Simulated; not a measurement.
# C₄H₁₄GaN₃: a spread of methods and bases, part 2 of 2

Gaussian basis; the settings change from run to run. Earlier steps stand in the parts before.

### Step 7. PBE-QIDH/def2-TZVPD

Set apart from the defaults: atoms shaken by 0.08 Å.

Input file in.yaml:

```yaml
crystal:
  periodic: [false, false, false]
  atoms:
    - {symbol: C, position_ang: [1.768471, -1.128713, -0.955955]}
    - {symbol: N, position_ang: [0.999702, -0.089087, -1.336903]}
    - {symbol: C, position_ang: [1.205074, 0.465826, -2.767623]}
    - {symbol: Ga, position_ang: [-0.590506, 0.490954, -0.317071]}
    - {symbol: N, position_ang: [-1.718911, 1.310682, -1.051600]}
    - {symbol: N, position_ang: [-0.651823, 0.002718, 1.328550]}
    - {symbol: C, position_ang: [-2.039543, 0.065840, 2.004803]}
    - {symbol: C, position_ang: [0.375748, -0.317670, 2.297980]}
    - {symbol: H, position_ang: [2.724766, -0.929989, -0.871796]}
    - {symbol: H, position_ang: [1.774583, -2.034837, -1.815515]}
    - {symbol: H, position_ang: [1.675726, -1.663928, -0.038504]}
    - {symbol: H, position_ang: [2.351681, 0.987802, -2.562375]}
    - {symbol: H, position_ang: [0.513166, 1.432802, -2.656904]}
    - {symbol: H, position_ang: [1.108408, -0.161503, -3.525876]}
    - {symbol: H, position_ang: [-2.636063, 1.726547, -0.736191]}
    - {symbol: H, position_ang: [-1.994310, 1.393177, -2.283347]}
    - {symbol: H, position_ang: [-1.971215, 0.779240, 2.995258]}
    - {symbol: H, position_ang: [-2.785271, 0.346129, 1.458005]}
    - {symbol: H, position_ang: [-2.237894, -0.912539, 2.594033]}
    - {symbol: H, position_ang: [0.480331, 0.255917, 3.109674]}
    - {symbol: H, position_ang: [1.320834, -0.370684, 1.599008]}
    - {symbol: H, position_ang: [0.322947, -1.371130, 2.671339]}
basis:
  gaussian: {orbitals: def2-TZVPD}
hamiltonian: {xc: {name: PBE-QIDH}}
output: {forces: true}
```

The run is started by

```bash
dft run in.yaml --threads 4 --pin off --events-out ev --progress --plain --max-ram 66560MiB --backend cuda --devices 0, --max-vram 37GiB
```

Output:

```text
Functional definition: PBE-QIDH
  name "PBE-QIDH"
  cite "Brémond, Sancho-García, Pérez-Jiménez & Adamo, J. Chem. Phys. 141, 031101 (2014) doi:10.1063/1.4890314"
  cite "Perdew, Burke & Ernzerhof, Phys. Rev. Lett. 77, 3865 (1996) doi:10.1103/PhysRevLett.77.3865"
  parameter a = 3^(-1/3)
  parameter c = 1/3
  exchange = (1 - a)*pbe_x + a*exact_x
  correlation = (1 - c)*pbe_c + c*(mp2_os + mp2_ss)
3069 factors; integrals over basis functions are off by at most 1.2e-3 eV
mean field evaluation 1: about -61167.6643 eV, gradient 7.1e1 eV
mean field evaluation 2: about -61167.7585 eV, gradient 7.1e1 eV
mean field evaluation 4: about -61178.5028 eV, gradient 7.3e0 eV
mean field evaluation 8: about -61178.6176 eV, gradient 6.3e-1 eV
mean field evaluation 16: about -61178.6186 eV, gradient 4.6e-4 eV
mean field -61178.61857015 eV, -2248.2727640961 hartree, gradient 7.2e-6 eV, S^2 0.000000; 0 other end points of the search recorded, 0 dependent functions left out
16 core orbitals not correlated: weight in the atoms' cores, before any rotation towards them, 1.000 or more for the frozen orbitals, at most 0.000 for the correlated occupied ones
reference -61178.61859141 eV, -2248.2727648772 hartree; 29, 29 occupied and 394, 394 virtual orbitals, 3069 factors
second order -48.51340990 eV of doubles, -0.00000000 eV of singles
the calculation of the forces begins
Total energy: -61194.78972804 eV, -2248.8670431872 hartree
Atom 0 at     1.768471    -1.128713    -0.955955 Å, force    -1.474410    -5.411524    -3.154997 eV/Å
Atom 1 at     0.999702    -0.089087    -1.336903 Å, force    -4.382469     2.985725    -1.027420 eV/Å
Atom 2 at     1.205074     0.465826    -2.767623 Å, force     2.397644     6.656156     9.096387 eV/Å
Atom 3 at    -0.590506     0.490954    -0.317071 Å, force     9.153342    -5.271563     0.533269 eV/Å
Atom 4 at    -1.718911     1.310682    -1.051600 Å, force   -10.954731     6.733857    -9.988222 eV/Å
Atom 5 at    -0.651823     0.002718     1.328550 Å, force    -3.198131    -0.483741     4.950130 eV/Å
Atom 6 at    -2.039543     0.065840     2.004803 Å, force     6.973431    -1.763692     7.018428 eV/Å
Atom 7 at     0.375748    -0.317670     2.297980 Å, force     1.660385    -4.003744    -5.826967 eV/Å
Atom 8 at     2.724766    -0.929989    -0.871796 Å, force     5.506567     1.576344    -0.178552 eV/Å
Atom 9 at     1.774583    -2.034837    -1.815515 Å, force    -0.092137     1.766362     2.015058 eV/Å
Atom 10 at     1.675726    -1.663928    -0.038504 Å, force    -1.595094    -0.125993     0.888511 eV/Å
Atom 11 at     2.351681     0.987802    -2.562375 Å, force    -2.972295    -1.639387    -1.747614 eV/Å
Atom 12 at     0.513166     1.432802    -2.656904 Å, force     1.415077    -2.313854    -1.400075 eV/Å
Atom 13 at     1.108408    -0.161503    -3.525876 Å, force    -0.477377    -2.768204    -3.389135 eV/Å
Atom 14 at    -2.636063     1.726547    -0.736191 Å, force     1.946048    -0.809041     0.072364 eV/Å
Atom 15 at    -1.994310     1.393177    -2.283347 Å, force     1.837358    -0.647309     5.294703 eV/Å
Atom 16 at    -1.971215     0.779240     2.995258 Å, force    -0.148643    -1.107827    -2.624755 eV/Å
Atom 17 at    -2.785271     0.346129     1.458005 Å, force    -4.325257     1.543625    -3.593672 eV/Å
Atom 18 at    -2.237894    -0.912539     2.594033 Å, force     0.130729     1.150484    -1.592971 eV/Å
Atom 19 at     0.480331     0.255917     3.109674 Å, force     0.303725     2.875511     2.814481 eV/Å
Atom 20 at     1.320834    -0.370684     1.599008 Å, force    -1.285829     0.489634     2.084378 eV/Å
Atom 21 at     0.322947    -1.371130     2.671339 Å, force    -0.417933     0.568180    -0.243331 eV/Å
Dipole moment:    -0.493023     0.205665     0.035594 e Å
```

Run time: 9 s. Hardware: 1 × H100 (card shared with other runs) with 4 threads of AMD EPYC 7R13, shared host; peak host memory 3.5 GiB.

Largest force 16.282 eV/Å, dipole 2.57 D.

### Step 8. PBEsol/aug-pcseg-2

Options: atoms shaken by 0.08 Å, the search for lower states set to off.

Input file in.yaml:

```yaml
crystal:
  periodic: [false, false, false]
  atoms:
    - {symbol: C, position_ang: [1.696854, -1.224428, -0.938757]}
    - {symbol: N, position_ang: [0.859335, -0.255253, -1.331485]}
    - {symbol: C, position_ang: [1.356301, 0.466679, -2.564722]}
    - {symbol: Ga, position_ang: [-0.588555, 0.221114, -0.452533]}
    - {symbol: N, position_ang: [-1.705373, 1.469303, -1.202025]}
    - {symbol: N, position_ang: [-0.854494, -0.131460, 1.387169]}
    - {symbol: C, position_ang: [-1.950749, 0.002767, 2.111098]}
    - {symbol: C, position_ang: [0.357794, -0.325863, 2.127594]}
    - {symbol: H, position_ang: [2.800218, -0.814283, -0.738742]}
    - {symbol: H, position_ang: [1.774858, -1.913026, -1.838395]}
    - {symbol: H, position_ang: [1.379440, -1.777349, -0.163540]}
    - {symbol: H, position_ang: [2.285796, 0.994462, -2.549990]}
    - {symbol: H, position_ang: [0.543375, 1.315023, -2.746511]}
    - {symbol: H, position_ang: [1.240507, -0.409128, -3.441745]}
    - {symbol: H, position_ang: [-2.705751, 1.783079, -0.637904]}
    - {symbol: H, position_ang: [-1.945518, 1.384261, -2.139488]}
    - {symbol: H, position_ang: [-1.968436, 0.682609, 2.946987]}
    - {symbol: H, position_ang: [-2.766892, 0.394908, 1.436722]}
    - {symbol: H, position_ang: [-2.280312, -0.870724, 2.506740]}
    - {symbol: H, position_ang: [0.317464, 0.296600, 3.015462]}
    - {symbol: H, position_ang: [1.337055, -0.327310, 1.783236]}
    - {symbol: H, position_ang: [0.257361, -1.398400, 2.603976]}
basis:
  gaussian: {orbitals: aug-pcseg-2}
hamiltonian: {xc: {name: PBEsol}}
scf: {lower_state_search: off}
output: {forces: true}
```

The command is unchanged.

Output:

```text
Functional definition: PBEsol
  name "PBEsol"
  cite "Perdew et al., Phys. Rev. Lett. 100, 136406 (2008) doi:10.1103/PhysRevLett.100.136406"
  cite "Perdew, Burke & Ernzerhof, Phys. Rev. Lett. 77, 3865 (1996) doi:10.1103/PhysRevLett.77.3865"
  parent pbesol
  exchange = pbesol_x
  correlation = pbesol_c
these checks for a lower state are left out or cut short: stability, starts, cluster_reference, orbital_swaps, neighbouring_geometries, increment
2670 factors; their error is unknown
mean field evaluation 1: about -61086.1596 eV, gradient 1.5e2 eV
mean field evaluation 2: about -60801.0641 eV, gradient 3.3e2 eV
mean field evaluation 4: about -61128.2689 eV, gradient 4.8e1 eV
mean field evaluation 8: about -61132.6274 eV, gradient 6.7e-1 eV
mean field evaluation 16: about -61132.5132 eV, gradient 6.0e-2 eV
mean field evaluation 32: about -61132.5132 eV, gradient 6.3e-6 eV
mean field -61132.51316277 eV, -2246.5784216261 hartree, gradient 6.3e-6 eV, S^2 0.000000; 0 other end points of the search recorded, 0 dependent functions left out
the calculation of the forces begins
reference -61132.51326443 eV, -2246.5784253619 hartree; 45, 45 occupied and 658, 658 virtual orbitals, 2670 factors
Total energy: -61132.51326443 eV, -2246.5784253619 hartree
Atom 0 at     1.696854    -1.224428    -0.938757 Å, force     5.002833    -0.390261    -3.133584 eV/Å
Atom 1 at     0.859335    -0.255253    -1.331485 Å, force     0.044405     3.788350    -2.211052 eV/Å
Atom 2 at     1.356301     0.466679    -2.564722 Å, force    -5.055417    -1.707808    -0.880049 eV/Å
Atom 3 at    -0.588555     0.221114    -0.452533 Å, force    -1.801628     0.950465     1.837817 eV/Å
Atom 4 at    -1.705373     1.469303    -1.202025 Å, force    -3.098715     1.405272     4.077608 eV/Å
Atom 5 at    -0.854494    -0.131460     1.387169 Å, force     5.644055     0.608660    -4.576665 eV/Å
Atom 6 at    -1.950749     0.002767     2.111098 Å, force    -3.873254     2.826285    -0.714287 eV/Å
Atom 7 at     0.357794    -0.325863     2.127594 Å, force    -2.899959    -2.986565     2.894953 eV/Å
Atom 8 at     2.800218    -0.814283    -0.738742 Å, force    -1.514893    -0.851090    -0.104599 eV/Å
Atom 9 at     1.774858    -1.913026    -1.838395 Å, force     0.601950    -0.241010     0.593979 eV/Å
Atom 10 at     1.379440    -1.777349    -0.163540 Å, force    -1.186808    -2.129736     3.269395 eV/Å
Atom 11 at     2.285796     0.994462    -2.549990 Å, force     1.313532    -0.081236     0.408558 eV/Å
Atom 12 at     0.543375     1.315023    -2.746511 Å, force     1.397108    -1.526516    -0.101976 eV/Å
Atom 13 at     1.240507    -0.409128    -3.441745 Å, force     0.748998     2.339224     1.561999 eV/Å
Atom 14 at    -2.705751     1.783079    -0.637904 Å, force     3.688911    -1.267421    -1.928285 eV/Å
Atom 15 at    -1.945518     1.384261    -2.139488 Å, force    -0.647064    -0.201276    -2.404919 eV/Å
Atom 16 at    -1.968436     0.682609     2.946987 Å, force     0.598003     1.093727     0.875766 eV/Å
Atom 17 at    -2.766892     0.394908     1.436722 Å, force     0.101656    -0.345438     0.523678 eV/Å
Atom 18 at    -2.280312    -0.870724     2.506740 Å, force    -1.462621    -3.499186     1.548112 eV/Å
Atom 19 at     0.317464     0.296600     3.015462 Å, force     0.201521     0.705439     0.597363 eV/Å
Atom 20 at     1.337055    -0.327310     1.783236 Å, force     1.774508     0.455872    -1.846389 eV/Å
Atom 21 at     0.257361    -1.398400     2.603976 Å, force     0.422881     1.054247    -0.287422 eV/Å
Dipole moment:    -0.056361    -0.020425    -0.137301 e Å
Checks for a lower state left out: stability, starts, cluster_reference, orbital_swaps, neighbouring_geometries, increment
```

It took 6.5 s on 1 × H100 (card shared with other runs) with 4 threads of AMD EPYC 7R13, shared host; peak host memory 1.2 GiB.

Largest force 7.292 eV/Å, dipole 0.72 D.

### Step 9. SPW92/aug-cc-pVTZ

Set apart from the defaults: the search for lower states set to full.

Input file in.yaml:

```yaml
crystal:
  periodic: [false, false, false]
  atoms:
    - {symbol: C, position_ang: [1.773334, -1.220565, -0.970865]}
    - {symbol: N, position_ang: [0.911342, -0.120893, -1.304305]}
    - {symbol: C, position_ang: [1.257901, 0.511630, -2.548354]}
    - {symbol: Ga, position_ang: [-0.541008, 0.397519, -0.331236]}
    - {symbol: N, position_ang: [-1.791850, 1.450468, -1.144738]}
    - {symbol: N, position_ang: [-0.713729, -0.024625, 1.434797]}
    - {symbol: C, position_ang: [-1.973368, 0.043939, 2.123426]}
    - {symbol: C, position_ang: [0.378835, -0.383733, 2.296512]}
    - {symbol: H, position_ang: [2.814560, -0.897721, -0.811702]}
    - {symbol: H, position_ang: [1.792516, -1.975339, -1.772635]}
    - {symbol: H, position_ang: [1.437865, -1.723704, -0.062146]}
    - {symbol: H, position_ang: [2.287701, 0.901135, -2.531995]}
    - {symbol: H, position_ang: [0.595211, 1.354979, -2.755410]}
    - {symbol: H, position_ang: [1.192949, -0.185790, -3.398578]}
    - {symbol: H, position_ang: [-2.611210, 1.756434, -0.647508]}
    - {symbol: H, position_ang: [-1.990993, 1.345889, -2.125595]}
    - {symbol: H, position_ang: [-1.963813, 0.796245, 2.927830]}
    - {symbol: H, position_ang: [-2.782460, 0.303237, 1.436323]}
    - {symbol: H, position_ang: [-2.236702, -0.919055, 2.588091]}
    - {symbol: H, position_ang: [0.461953, 0.307647, 3.149627]}
    - {symbol: H, position_ang: [1.329636, -0.351906, 1.761622]}
    - {symbol: H, position_ang: [0.261830, -1.395789, 2.715538]}
basis:
  gaussian: {orbitals: aug-cc-pVTZ}
hamiltonian: {xc: {name: SPW92}}
scf: {lower_state_search: full}
```

Launched as before.

Output:

```text
Functional definition: SPW92
  name "SPW92"
  cite "Dirac, Proc. Camb. Phil. Soc. 26, 376 (1930) doi:10.1017/S0305004100016108"
  cite "Slater, Phys. Rev. 81, 385 (1951) doi:10.1103/PhysRev.81.385"
  cite "Perdew & Wang, Phys. Rev. B 45, 13244 (1992) doi:10.1103/PhysRevB.45.13244"
  exchange = slater_x
  correlation = pw_c
2736 factors; their error is unknown
mean field evaluation 1: about -61022.5050 eV, gradient 1.5e2 eV
mean field evaluation 2: about -60775.3268 eV, gradient 3.1e2 eV
mean field evaluation 4: about -61066.1048 eV, gradient 4.4e1 eV
mean field evaluation 8: about -61069.7165 eV, gradient 5.3e-1 eV
mean field evaluation 16: about -61069.6298 eV, gradient 2.9e-4 eV
mean field evaluation 32: about -61000.3375 eV, gradient 1.3e2 eV
mean field -61069.62981178 eV, -2244.2675011013 hartree, gradient 7.4e-5 eV, S^2 0.000000; 2 other end points of the search recorded, 0 dependent functions left out
reference -61069.62991056 eV, -2244.2675047314 hartree; 45, 45 occupied and 658, 658 virtual orbitals, 2736 factors
Total energy: -61069.62991056 eV, -2244.2675047314 hartree
```

Run time: 6.5 s. Hardware: 1 × H100 (card shared with other runs) with 4 threads of AMD EPYC 7R13, shared host; peak host memory 1.3 GiB.

### Step 10. wPBEh/def2-mTZVPP

Options: a grid of angular degree 23.

in.yaml: that of step 9 with these lines changed.

```diff
@@ -26,4 +26,4 @@
 basis:
-  gaussian: {orbitals: aug-cc-pVTZ}
-hamiltonian: {xc: {name: SPW92}}
-scf: {lower_state_search: full}
+  gaussian: {orbitals: def2-mTZVPP, final_grid: {core_spheres: 8, valence_spheres: 7, degree: 23}}
+hamiltonian: {xc: {name: wPBEh}}
+output: {forces: true}
```

The run is started by

```bash
dft run in.yaml --threads 4 --pin off --events-out ev --progress --plain --max-ram 66560MiB --backend cpu
```

Output:

```text
Functional definition: wPBEh
  name "wPBEh"
  cite "Heyd, Scuseria & Ernzerhof, J. Chem. Phys. 118, 8207 (2003) doi:10.1063/1.1564060"
  cite "Krukau, Vydrov, Izmaylov & Scuseria, J. Chem. Phys. 125, 224106 (2006) doi:10.1063/1.2404663"
  cite "Heyd & Scuseria, J. Chem. Phys. 120, 7274 (2004) doi:10.1063/1.1668634"
  cite "Ernzerhof & Perdew, J. Chem. Phys. 109, 3313 (1998) doi:10.1063/1.476928"
  cite "Perdew, Burke & Ernzerhof, Phys. Rev. Lett. 77, 3865 (1996) doi:10.1103/PhysRevLett.77.3865"
  parent pbe
  parameter a = 0.25
  parameter omega = 0.11/bohr
  exchange = wpbe_x - a*pbe_x_sr(omega) + a*exact_x_sr(omega)
  correlation = pbe_c
2353 factors; integrals over basis functions are off by at most 1.1e-3 eV
159 factors; integrals over basis functions are off by at most 2.2e-7 eV
mean field evaluation 1: about -61186.8030 eV, gradient 1.1e2 eV
mean field evaluation 2: about -61147.7788 eV, gradient 1.7e2 eV
mean field evaluation 4: about -61210.7768 eV, gradient 1.2e1 eV
mean field evaluation 8: about -61211.3960 eV, gradient 1.3e0 eV
mean field evaluation 16: about -61211.4004 eV, gradient 1.2e-4 eV
mean field -61211.40035189 eV, -2249.4774723544 hartree, gradient 3.1e-5 eV, S^2 0.000000; 0 other end points of the search recorded, 0 dependent functions left out
the calculation of the forces begins
reference -61211.40040224 eV, -2249.4774742049 hartree; 45, 45 occupied and 209, 209 virtual orbitals, 2353 factors
Total energy: -61211.40040224 eV, -2249.4774742049 hartree
Atom 0 at     1.773334    -1.220565    -0.970865 Å, force     0.076315    -0.072739    -0.012388 eV/Å
Atom 1 at     0.911342    -0.120893    -1.304305 Å, force     0.015408     0.003632    -0.012299 eV/Å
Atom 2 at     1.257901     0.511630    -2.548354 Å, force     0.042448     0.006675    -0.065282 eV/Å
Atom 3 at    -0.541008     0.397519    -0.331236 Å, force     0.025707    -0.044480     0.020764 eV/Å
Atom 4 at    -1.791850     1.450468    -1.144738 Å, force    -0.037059     0.104269    -0.042817 eV/Å
Atom 5 at    -0.713729    -0.024625     1.434797 Å, force    -0.004546    -0.004085     0.019075 eV/Å
Atom 6 at    -1.973368     0.043939     2.123426 Å, force    -0.049719    -0.004092     0.062814 eV/Å
Atom 7 at     0.378835    -0.383733     2.296512 Å, force     0.050775    -0.023193     0.091857 eV/Å
Atom 8 at     2.814560    -0.897721    -0.811702 Å, force     0.001871     0.005084     0.003386 eV/Å
Atom 9 at     1.792516    -1.975339    -1.772635 Å, force    -0.007172     0.003041    -0.004554 eV/Å
Atom 10 at     1.437865    -1.723704    -0.062146 Å, force    -0.005061    -0.011773     0.013330 eV/Å
Atom 11 at     2.287701     0.901135    -2.531995 Å, force     0.003821     0.011111    -0.004418 eV/Å
Atom 12 at     0.595211     1.354979    -2.755410 Å, force    -0.009685     0.011543    -0.001544 eV/Å
Atom 13 at     1.192949    -0.185790    -3.398578 Å, force    -0.007026     0.003901    -0.014243 eV/Å
Atom 14 at    -2.611210     1.756434    -0.647508 Å, force    -0.036297     0.002091    -0.013577 eV/Å
Atom 15 at    -1.990993     1.345889    -2.125595 Å, force    -0.038081    -0.003186    -0.019004 eV/Å
Atom 16 at    -1.963813     0.796245     2.927830 Å, force    -0.011415     0.011051     0.003354 eV/Å
Atom 17 at    -2.782460     0.303237     1.436323 Å, force    -0.009351     0.002401    -0.010798 eV/Å
Atom 18 at    -2.236702    -0.919055     2.588091 Å, force    -0.010700    -0.005360    -0.000232 eV/Å
Atom 19 at     0.461953     0.307647     3.149627 Å, force    -0.005901     0.006326    -0.002733 eV/Å
Atom 20 at     1.329636    -0.351906     1.761622 Å, force     0.017399     0.002879    -0.006956 eV/Å
Atom 21 at     0.261830    -1.395789     2.715538 Å, force    -0.001732    -0.005097    -0.003733 eV/Å
Dipole moment:    -0.102237    -0.077196    -0.017617 e Å
```

Wall time 7 s (4 threads of AMD EPYC 7R13, shared host); peak memory 1 GiB.

Largest force 0.119 eV/Å, dipole 0.62 D.

### Step 11. All runs side by side

| level | charge | multiplicity | geometry | functions | energy (eV) | time |
| --- | --- | --- | --- | --- | --- | --- |
| SPW92/aug-pcseg-2 | 0 | 1 | shaken | 703 | -61069.228 | 21 s |
| BLYP/cc-pVTZ | 0 | 1 | shaken | 449 | -61225.196 | 3.5 s |
| B3LYP/x2c-TZVPPall | 0 | 1 | shaken | 461 | -61747.165 | 7 s |
| SVWN5/def2-mTZVPP | 0 | 1 | relaxed | 254 | -61068.723 | 2 s |
| SPW92/def2-SVPD | 0 | 1 | relaxed | 290 | -61052.760 | 2.3 s |
| PBE-QIDH/def2-TZVPD | 0 | 1 | shaken | 439 | -61194.790 | 9 s |
| PBEsol/aug-pcseg-2 | 0 | 1 | shaken | 703 | -61132.513 | 6.5 s |
| SPW92/aug-cc-pVTZ | 0 | 1 | relaxed | 703 | -61069.630 | 6.5 s |
| wPBEh/def2-mTZVPP | 0 | 1 | relaxed | 254 | -61211.400 | 7 s |

### Step 12. What came out

The summary covers parts 1 to 2.

| quantity | value |
| --- | --- |
| runs | 9 |
| quickest | SVWN5/def2-mTZVPP, 2 s |
| slowest | SPW92/aug-pcseg-2, 21 s |
| spread of total energies, same state and geometry | 158.6 eV |
| dipole, same state and geometry | 0.61 to 0.62 D |

What this shows: SPW92/aug-pcseg-2 took 11 times as long as SVWN5/def2-mTZVPP. The jobs differ in tasks and options as well as level. Total energies at one charge and spin differ by 159 eV between levels, so only differences within one level mean anything. At the PBE0-D4/def2-TZVP geometry and in the same state, the sound runs without point charges leave forces up to 1.01 eV/Å (SPW92/def2-SVPD), against 19.3 eV/Å where the atoms were moved.
